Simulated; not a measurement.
# HBrCl (doublet): correlated methods under varied settings at distance Br1–H2 along a hydrogen transfer = 1.855 Å

Aim: run HBrCl (doublet) at one geometry under a spread of methods and options, and see what each costs and gives.

Computed with an electronic-structure code, Gaussian basis. Level: the settings change from run to run.

11 further runs of the same task are left out: 1 for a mislabelled method, 10 that didn't finish.

## Step 1: What is computed

The geometry derives from fragments relaxed apart (PBE0/def2-TZVP) and kept rigid, so it is no stationary point. A hydrogen atom is moved between rigid fragments. No spin-orbit coupling is included. The filled d shell of Br may be among the frozen orbitals whatever the setting's name suggests; the logs give the count.

3 atoms, charge 0, spin multiplicity 2.

Atoms are counted from 1 here; the program's logs count them from 0.

No contacts short enough for the rule that draws bonds.

## Step 2: MP2 on UHF/cc-pVDZ

File in.yaml:

```yaml
crystal:
  periodic: [false, false, false]
  atoms:
    - {symbol: Br, position_ang: [0.000000, 0.000000, -1.795333]}
    - {symbol: H, position_ang: [0.000000, 0.000000, 0.059667]}
    - {symbol: Cl, position_ang: [0.000000, 0.000000, 1.735667]}
basis:
  gaussian: {orbitals: cc-pVDZ}
magnetization: {spin_polarized: true, initial_magnetization: 1}
correlation: {method: mp2, electrons: outside_noble_gas}
output: {forces: true}
```

Launch:

```console
dft run in.yaml --threads 1 --pin off --events-out ev --progress --plain --max-ram 2393MiB
```

The log of the run:

```text
Functional definition: HF
  name "HF"
  cite "Fock, Z. Phys. 61, 126 (1930) doi:10.1007/BF01340294"
  parent pbe
  exchange = exact_x
  correlation = 0
559 factors; integrals over basis functions are off by at most 1.3e-3 eV
mean field evaluation 1: about -82514.4979 eV, gradient 1.2e1 eV
mean field evaluation 2: about -82514.4984 eV, gradient 1.2e1 eV
mean field evaluation 4: about -82515.7089 eV, gradient 1.3e0 eV
mean field evaluation 8: about -82515.7584 eV, gradient 2.5e-3 eV
mean field evaluation 16: about -82515.1722 eV, gradient 3.6e-2 eV
mean field evaluation 32: about -82515.8479 eV, gradient 5.6e-2 eV
mean field evaluation 64: about -82515.4645 eV, gradient 4.2e0 eV
mean field -82515.84805920 eV, -3032.4014849250 hartree, gradient 2.9e-6 eV, S^2 0.877750; 10 other end points of the search recorded, 0 dependent functions left out
19 core orbitals not correlated: weight in the atoms' cores, before any rotation towards them, 1.000 or more for the frozen orbitals, at most 0.000 for the correlated occupied ones
reference -82515.84805920 eV, -3032.4014849250 hartree; 8, 7 occupied and 23, 24 virtual orbitals, 559 factors
second order -6.63413196 eV of doubles, -0.00000000 eV of singles
the calculation of the forces begins
Total energy: -82522.48219116 eV, -3032.6452847778 hartree
Atom 0 at     0.000000     0.000000    -1.795333 Å, force    -0.000000     0.000000     1.255447 eV/Å
Atom 1 at     0.000000     0.000000     0.059667 Å, force    -0.000000     0.000000     2.004313 eV/Å
Atom 2 at     0.000000     0.000000     1.735667 Å, force     0.000000    -0.000000    -3.259760 eV/Å
Dipole moment:     0.000000    -0.000000    -0.217652 e Å
```

Run time: 5.5 s. Hardware: 1 thread of Intel Xeon Platinum 8488C, shared host.

From the report: ⟨S²⟩ of the determinant 0.878 (pure doublet: 0.75).

## Step 3: CASSCF(1,5)/6-31G

File in.yaml:

```yaml
crystal:
  periodic: [false, false, false]
  atoms:
    - {symbol: Br, position_ang: [0.000000, 0.000000, -1.795333]}
    - {symbol: H, position_ang: [0.000000, 0.000000, 0.059667]}
    - {symbol: Cl, position_ang: [0.000000, 0.000000, 1.735667]}
basis:
  gaussian: {orbitals: 6-31G}
magnetization: {spin_polarized: false, initial_magnetization: 1}
correlation: {active_space: {window: {electrons: 1, orbitals: 5}}}
accuracy: high
scf: {lower_state_search: full}
```

The command is unchanged.

The log of the run, shortened:

```text
Functional definition: HF
  name "HF"
  cite "Fock, Z. Phys. 61, 126 (1930) doi:10.1007/BF01340294"
  parent pbe
[...]
688 factors; integrals over basis functions are off by at most 3.8e-9 eV
[...]
mean field -82505.64271719 eV, -3032.0264455236 hartree, gradient 3.7e-8 eV, S^2 0.750000; 16 other end points of the search recorded, 0 dependent functions left out
reference -82505.64271719 eV, -3032.0264455236 hartree; 27, 26 occupied and 17, 18 virtual orbitals, 688 factors
state -82505.64271719 eV, -3032.0264455236 hartree
Total energy: -82505.64271719 eV, -3032.0264455236 hartree
```

Wall time 13 s (1 thread of Intel Xeon Platinum 8488C, shared host).

From the report: 5 determinants; active occupations 1.00, 0.00, 0.00, 0.00, 0.00. With so small a space the active step adds no correlation: the energy is the mean field's.

## Step 4: NEVPT2(7,5)/cc-pVDZ

File in.yaml:

```yaml
crystal:
  periodic: [false, false, false]
  atoms:
    - {symbol: Br, position_ang: [0.000000, 0.000000, -1.795333]}
    - {symbol: H, position_ang: [0.000000, 0.000000, 0.059667]}
    - {symbol: Cl, position_ang: [0.000000, 0.000000, 1.735667]}
basis:
  gaussian: {orbitals: cc-pVDZ}
magnetization: {spin_polarized: false, initial_magnetization: 1}
correlation: {method: sc_nevpt2, electrons: outside_noble_gas, active_space: {window: {electrons: 7, orbitals: 5}}}
```

The command is unchanged.

The log of the run, shortened:

```text
Functional definition: HF
  name "HF"
  cite "Fock, Z. Phys. 61, 126 (1930) doi:10.1007/BF01340294"
  parent pbe
[...]
559 factors; integrals over basis functions are off by at most 1.3e-3 eV
[...]
mean field -82515.65770471 eV, -3032.3944895265 hartree, gradient 1.0e-6 eV, S^2 0.750000; 11 other end points of the search recorded, 0 dependent functions left out
reference -82515.65770471 eV, -3032.3944895265 hartree; 27, 26 occupied and 23, 24 virtual orbitals, 559 factors
state -82516.46267473 eV, -3032.4240716290 hartree
state -82516.46267473 eV, -3032.4240716290 hartree; corrected -82522.79212585 eV, -3032.6566746674 hartree
Total energy: -82522.79212585 eV, -3032.6566746674 hartree
```

Run time: 11 s. Hardware: 1 thread of Intel Xeon Platinum 8488C, shared host.

From the report: 50 determinants; active occupations 2.00, 2.00, 1.92, 1.00, 0.08.

## Step 5: CASSCF(11,7)/6-31G*

File in.yaml:

```yaml
crystal:
  periodic: [false, false, false]
  atoms:
    - {symbol: Br, position_ang: [0.000000, 0.000000, -1.795333]}
    - {symbol: H, position_ang: [0.000000, 0.000000, 0.059667]}
    - {symbol: Cl, position_ang: [0.000000, 0.000000, 1.735667]}
basis:
  gaussian: {orbitals: "6-31G*"}
magnetization: {spin_polarized: false, initial_magnetization: 1}
correlation: {active_space: {window: {electrons: 11, orbitals: 7}, states: [{multiplicity: 2, weights: [1, 1]}], root: 0}}
accuracy: high
```

The command is unchanged.

The log of the run, shortened:

```text
Functional definition: HF
  name "HF"
  cite "Fock, Z. Phys. 61, 126 (1930) doi:10.1007/BF01340294"
  parent pbe
[...]
863 factors; integrals over basis functions are off by at most 5.8e-9 eV
[...]
mean field -82507.16545342 eV, -3032.0824050477 hartree, gradient 3.7e-8 eV, S^2 0.750000; 11 other end points of the search recorded, 0 dependent functions left out
reference -82507.16545342 eV, -3032.0824050477 hartree; 27, 26 occupied and 29, 30 virtual orbitals, 863 factors
state -82508.02375025 eV, -3032.1139468744 hartree
state -82507.76982283 eV, -3032.1046152141 hartree
Total energy: -82508.02375025 eV, -3032.1139468744 hartree
```

Wall time 18 s (1 thread of Intel Xeon Platinum 8488C, shared host).

From the report: 147 determinants; active occupations (of the averaged states) 2.00, 2.00, 2.00, 1.94, 1.50, 1.49, 0.07.

## Step 6: The runs in one table

Where basis and cores are those of an earlier UCCSDT(Q)/cc-pVDZ run (-82523.6560 eV), and the state is the same kind, the miss against it is given.

```tsv
level	correlated	functions	energy (eV)	from UCCSDT(Q) (meV)	time
MP2 on UHF/cc-pVDZ	outside noble gas	50	-82522.4822	1173.8	5.5 s
CASSCF(1,5)/6-31G		44	-82505.6427		13 s
NEVPT2(7,5)/cc-pVDZ	outside noble gas	50	-82522.7921	863.9	11 s
CASSCF(11,7)/6-31G* (lowest root of an average)		56	-82508.0238		18 s
```

## Step 7: Summary of results

| quantity | value |
| --- | --- |
| runs | 4 |
| quickest | MP2 on UHF/cc-pVDZ, 5.5 s |
| slowest | CASSCF(11,7)/6-31G* (lowest root of an average), 18 s |

What this shows: Total energies in different bases, with other cores or another treatment of relativity can't be set against each other. CASSCF(11,7)/6-31G* (lowest root of an average) took 3 times as long as MP2 on UHF/cc-pVDZ; the jobs differ in more than the method. Among the correlated runs with a miss given, it spans +864 to +1174 meV.
